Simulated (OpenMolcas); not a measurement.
# Pd⁵⁺ among point charges: CASSCF and CASPT2 levels and susceptibility, part 2 of 2

Aim: the splitting of the states of Pd⁵⁺ in the field of 5 point charges, its lowest levels with spin-orbit coupling and its magnetic susceptibility.

OpenMolcas 26.06; ANO-RCC-VDZP, DKH2, active space 5 electrons in 5 orbitals (4d), orbitals: per spin and parity. Surroundings: 5 point charges of -2 e arranged as a trigonal bipyramid (D3h), 1.94 Å from the ion, with the axial distance 1.668 Å. Earlier steps stand in the parts before.

## 7. CASPT2: IPEA 0.25, imaginary shift 0.1 (closed shells correlated: 4s 4p)

a.inp

```
>>> COPY JOB001 $Project.JobIph
&CASPT2
Multistate=1 1
Frozen=14
IPEA=0.25
Imaginary=0.1
MaxIter=60
WThr=0.0 0.3 0.05
PrWF=0.5
NoMix
>>> COPY JOB002 $Project.JobIph
&CASPT2
Multistate=24 1 2 3 4 5 6 7 8 9 10 11 12 13 14 15 16 17 18 19 20 21 22
23 24
NoMult
Frozen=14
IPEA=0.25
Imaginary=0.1
MaxIter=60
WThr=0.0 0.3 0.05
PrWF=0.5
NoMix
>>> COPY JOB003 $Project.JobIph
&CASPT2
Multistate=75 1 2 3 4 5 6 7 8 9 10 11 12 13 14 15 16 17 18 19 20 21 22
23 24 25 26 27 28 29 30 31 32 33 34 35 36 37 38 39 40 41 42 43 44 45 46
47 48 49 50 51 52 53 54 55 56 57 58 59 60 61 62 63 64 65 66 67 68 69 70
71 72 73 74 75
NoMult
Frozen=14
IPEA=0.25
Imaginary=0.1
MaxIter=60
WThr=0.0 0.3 0.05
PrWF=0.5
NoMix
```

The log of the run:

```text
Orbital specifications:
      -----------------------

      Symmetry species                           1
                                                 a
      Frozen orbitals                           14
      Inactive orbitals                          4
      Active orbitals                            5
      Secondary orbitals                        20
      Deleted orbitals                           0
      Number of basis functions                 43
Type of calculation                        SS-CASPT2
      Fock operator                              state-specific
      IPEA shift                                 0.25
      Real shift                                 0.00
      Imaginary shift                            0.10
      The input orbitals will be transformed to quasi-canonical
Reference energy:       -5050.4613530936
      E2 (Non-variational):      -0.2174741045
      Shift correction:          -0.0000765237
      E2 (Variational):          -0.2175506282
      Total energy:           -5050.6789037219
      Residual norm:              0.0000000911
      Reference weight:           0.96189
      Contributions to the CASPT2 correlation energy
      Active & Virtual Only:         -0.0463779611
      One Inactive Excited:          -0.1116649385
      Two Inactive Excited:          -0.0594312049
::    CASPT2 Root  1     Total energy:  -5050.67890372
Orbital specifications:
      -----------------------

      Symmetry species                           1
                                                 a
      Frozen orbitals                           14
      Inactive orbitals                          4
      Active orbitals                            5
      Secondary orbitals                        20
      Deleted orbitals                           0
      Number of basis functions                 43
Type of calculation                        SS-CASPT2
      Fock operator                              state-specific
      IPEA shift                                 0.25
      Real shift                                 0.00
      Imaginary shift                            0.10
      The input orbitals will be transformed to quasi-canonical
Reference energy:       -5050.3415745012
      E2 (Non-variational):      -0.2268947060
      Shift correction:          -0.0000809156
      E2 (Variational):          -0.2269756216
      Total energy:           -5050.5685501228
      Residual norm:              0.0000009569
      Reference weight:           0.96036
      Contributions to the CASPT2 correlation energy
      Active & Virtual Only:         -0.0491751570
      One Inactive Excited:          -0.1158795828
      Two Inactive Excited:          -0.0618399661
Reference energy:       -5050.3415744969
      E2 (Non-variational):      -0.2267450562
      Shift correction:          -0.0000807773
      E2 (Variational):          -0.2268258335
      Total energy:           -5050.5684003304
      Residual norm:              0.0000009579
      Reference weight:           0.96041
      Contributions to the CASPT2 correlation energy
      Active & Virtual Only:         -0.0491428642
      One Inactive Excited:          -0.1157843771
      Two Inactive Excited:          -0.0618178148
::    CASPT2 Root  1     Total energy:  -5050.56855012
::    CASPT2 Root  2     Total energy:  -5050.56840033
::    CASPT2 Root  3     Total energy:  -5050.56512127
::    CASPT2 Root  4     Total energy:  -5050.56512129
::    CASPT2 Root  5     Total energy:  -5050.54518241
::    CASPT2 Root  6     Total energy:  -5050.54509471
::    CASPT2 Root  7     Total energy:  -5050.53919530
::    CASPT2 Root  8     Total energy:  -5050.53911586
::    CASPT2 Root  9     Total energy:  -5050.53612602
::    CASPT2 Root 10     Total energy:  -5050.53138422
::    CASPT2 Root 11     Total energy:  -5050.53138428
::    CASPT2 Root 12     Total energy:  -5050.52384958
::    CASPT2 Root 13     Total energy:  -5050.52394227
::    CASPT2 Root 14     Total energy:  -5050.52150536
::    CASPT2 Root 15     Total energy:  -5050.51079956
::    CASPT2 Root 16     Total energy:  -5050.47782267
::    CASPT2 Root 17     Total energy:  -5050.47782300
::    CASPT2 Root 18     Total energy:  -5050.44979651
::    CASPT2 Root 19     Total energy:  -5050.44174581
::    CASPT2 Root 20     Total energy:  -5050.44174066
::    CASPT2 Root 21     Total energy:  -5050.43245913
::    CASPT2 Root 22     Total energy:  -5050.43245878
::    CASPT2 Root 23     Total energy:  -5050.39317044
::    CASPT2 Root 24     Total energy:  -5050.39330735
Orbital specifications:
      -----------------------

      Symmetry species                           1
                                                 a
      Frozen orbitals                           14
      Inactive orbitals                          4
      Active orbitals                            5
      Secondary orbitals                        20
      Deleted orbitals                           0
      Number of basis functions                 43
Type of calculation                        SS-CASPT2
      Fock operator                              state-specific
      IPEA shift                                 0.25
      Real shift                                 0.00
      Imaginary shift                            0.10
      The input orbitals will be transformed to quasi-canonical
Reference energy:       -5050.2760543734
      E2 (Non-variational):      -0.2251693725
      Shift correction:          -0.0000788786
      E2 (Variational):          -0.2252482510
      Total energy:           -5050.5013026244
      Residual norm:              0.0000004500
      Reference weight:           0.96084
      Contributions to the CASPT2 correlation energy
      Active & Virtual Only:         -0.0440058546
      One Inactive Excited:          -0.1252265923
      Two Inactive Excited:          -0.0559369255
Reference energy:       -5050.2760543734
      E2 (Non-variational):      -0.2251693824
      Shift correction:          -0.0000788786
      E2 (Variational):          -0.2252482610
      Total energy:           -5050.5013026344
      Residual norm:              0.0000004500
      Reference weight:           0.96084
      Contributions to the CASPT2 correlation energy
      Active & Virtual Only:         -0.0440058517
      One Inactive Excited:          -0.1252266052
      Two Inactive Excited:          -0.0559369254
::    CASPT2 Root  1     Total energy:  -5050.50130262
::    CASPT2 Root  2     Total energy:  -5050.50130263
::    CASPT2 Root  3     Total energy:  -5050.49356185
::    CASPT2 Root  4     Total energy:  -5050.49363282
::    CASPT2 Root  5     Total energy:  -5050.49537054
::    CASPT2 Root  6     Total energy:  -5050.49536654
::    CASPT2 Root  7     Total energy:  -5050.49280099
::    CASPT2 Root  8     Total energy:  -5050.49279934
::    CASPT2 Root  9     Total energy:  -5050.49074255
::    CASPT2 Root 10     Total energy:  -5050.49070761
::    CASPT2 Root 11     Total energy:  -5050.48619885
::    CASPT2 Root 12     Total energy:  -5050.49049785
::    CASPT2 Root 13     Total energy:  -5050.49049777
::    CASPT2 Root 14     Total energy:  -5050.48519728
::    CASPT2 Root 15     Total energy:  -5050.48519653
::    CASPT2 Root 16     Total energy:  -5050.48619868
::    CASPT2 Root 17     Total energy:  -5050.47420329
::    CASPT2 Root 18     Total energy:  -5050.47416042
::    CASPT2 Root 19     Total energy:  -5050.46174490
::    CASPT2 Root 20     Total energy:  -5050.46171507
::    CASPT2 Root 21     Total energy:  -5050.46022400
::    CASPT2 Root 22     Total energy:  -5050.46026110
::    CASPT2 Root 23     Total energy:  -5050.46335697
::    CASPT2 Root 24     Total energy:  -5050.45841166
::    CASPT2 Root 25     Total energy:  -5050.45841157
::    CASPT2 Root 26     Total energy:  -5050.45108000
::    CASPT2 Root 27     Total energy:  -5050.45103670
::    CASPT2 Root 28     Total energy:  -5050.45300045
::    CASPT2 Root 29     Total energy:  -5050.45292694
::    CASPT2 Root 30     Total energy:  -5050.44461333
```

This run took 8 s in all on 1 thread of Arm Neoverse V2, shared host.

SS-CASPT2: lowest energy less the reference's lowest, -0.2176 hartree; reference weights 0.954 to 0.962.

States without spin-orbit coupling:

| state | degeneracy | E (cm-1) | free-ion L (%) |
| --- | --- | --- | --- |
| 6A1 | 1 | 0 | S (100) |
| 4E | 2 | 24236 | G (60) |
| 4E | 2 | 24972 | G (61) |
| 4A2 | 1 | 29348 | G (94) |
| 4A1 | 1 | 29368 | G (94) |
| 4E | 2 | 30671 | G (100) |
| 4A1 | 1 | 31336 | G (100) |
| 4E | 2 | 32377 | D (48) |
| 4E | 2 | 34020 | D (64) |
| 4A2 | 1 | 34545 | P (100) |
| 4A1 | 1 | 36895 | D (100) |
| 2E | 2 | 38979 | I (73) |
| 2E | 2 | 40281 | I (54) |
| 2E | 2 | 40670 | I (75) |
| 2E | 2 | 40845 | I (71) |
| 2A1 | 1 | 41297 | I (69) |
| 2A2 | 1 | 41304 | I (69) |
| 2E | 2 | 41350 | D (51) |
| 2A1 | 1 | 42294 | I (84) |
| 2A2 | 1 | 42294 | F (73) |
| 2E | 2 | 42514 | D (34) |
| 4E | 2 | 44132 | P (47) |
| doublet | 2 | 44931 | I (100) |
| 2A1 | 1 | 47307 | D (81) |

With spin-orbit coupling:

| E (cm-1) | Degeneracy | Label | 2S+1 | g |
| --- | --- | --- | --- | --- |
| 0 | 2 | E1/2 | 6 | 0.00 0.00 9.97 |
| 27 | 2 | E3/2 | 6 | 0.00 0.00 5.98 |
| 42 | 2 | E1/2 | 6 | 1.99 5.98 5.98 |
| 22600 | 2 | E1/2 | 4 | 0.03 0.03 6.56 |
| 22740 | 2 | E1/2 | 4 | 0.04 0.04 9.93 |
| 23590 | 2 | E3/2 | 4 | 0.00 0.00 3.19 |
| 24750 | 2 | E1/2 | 4 | 0.27 1.01 1.01 |
| 24910 | 2 | E3/2 | 4 | 0.00 0.00 2.79 |
| 25010 | 2 | E1/2 | 4 | 0.00 0.00 7.35 |
| 25810 | 2 | E1/2 | 4 | 0.27 1.66 1.66 |
| 25950 | 2 | E1/2 | 4 | 1.04 1.04 2.01 |
| 28770 | 2 | E3/2 | 4 | 0.00 0.00 11.84 |
| 29120 | 2 | E1/2 | 4 | 0.89 0.89 7.76 |
| 29180 | 2 | E1/2 | 4 | 0.88 0.88 3.60 |
| 29800 | 2 | E3/2 | 4 | 0.00 0.00 0.20 |
| 30210 | 2 | E1/2 | 4 | 0.00 0.00 7.61 |
| 30550 | 2 | E1/2 | 4 | 0.00 0.00 13.85 |
| 30600 | 2 | E1/2 | 4 | 0.05 0.05 2.77 |
| 30950 | 2 | E1/2 | 4 | 0.07 0.07 6.23 |
| 30960 | 2 | E3/2 | 4 | 0.00 0.00 10.02 |
| 31140 | 2 | E3/2 | 4 | 0.00 0.00 5.01 |
| 31180 | 2 | E1/2 | 4 | 1.94 4.06 4.06 |
| 31490 | 2 | E3/2 | 4 | 0.00 0.00 5.12 |
| 32290 | 2 | E1/2 | 4 | 1.02 3.10 3.10 |

Powder χT (cm³ K/mol): 3.23 at 2 K, 3.42 at 5 K, 3.71 at 10 K, 4.05 at 20 K, 4.29 at 50 K, 4.34 at 100 K, 4.35 at 150 K, 4.35 at 200 K, 4.35 at 250 K, 4.35 at 300 K.

## 8. The methods side by side

A. CASSCF
B. SS-CASPT2, IPEA 0.25, imaginary shift 0.1 (closed shells correlated: 4s 4p)

| method | ground state | first gap with spin-orbit (cm-1) | χT at 300 K |
| --- | --- | --- | --- |
| A | 6A1 | 31.7 | 4.36 |
| B | 6A1 | 27.3 | 4.35 |

## 9. Summary of results

What follows sums up all 2 parts.

| quantity | value |
| --- | --- |
| method | SS-CASPT2, IPEA 0.25, imaginary shift 0.1 (closed shells correlated: 4s 4p) |
| spin-free ground state | 6A1, 1-fold in its orbital part |
| lowest level | 2-fold E1/2, g = 0.00, 0.00, 9.97 |
| next level | 27.3 cm⁻¹ |
| χT at 300 K | 4.35 cm³ K/mol |
| effective moment at 300 K | 5.90 μB |

Cost by method:

| method | time of its own steps | time with the reference |
| --- | --- | --- |
| A. CASSCF | 23 s | 23 s |
| B. SS-CASPT2, IPEA 0.25, imaginary shift 0.1, +4s 4p | 8 s | 31 s |

Times are of one thread on a shared host.

The spin-free ground state (6A1) comes to 100 % from free-ion S terms and keeps the highest spin of the shell. χT at 300 K is 4.35, against 4.39 cm³ K/mol for the spin alone, as a half-filled shell (L = 0) has no orbital moment. An active space of the d shell alone favours high spin; real ions in strong fields can be low spin. CASPT2 does not keep the components of a term degenerate, and the means are used. The field of point charges can differ much from that of real complexes. With metal d orbitals alone active, the gaps between spin states are rough; where two lie within a few thousand cm-1, their order is open. This is an electrostatic model: the charges have no orbitals.
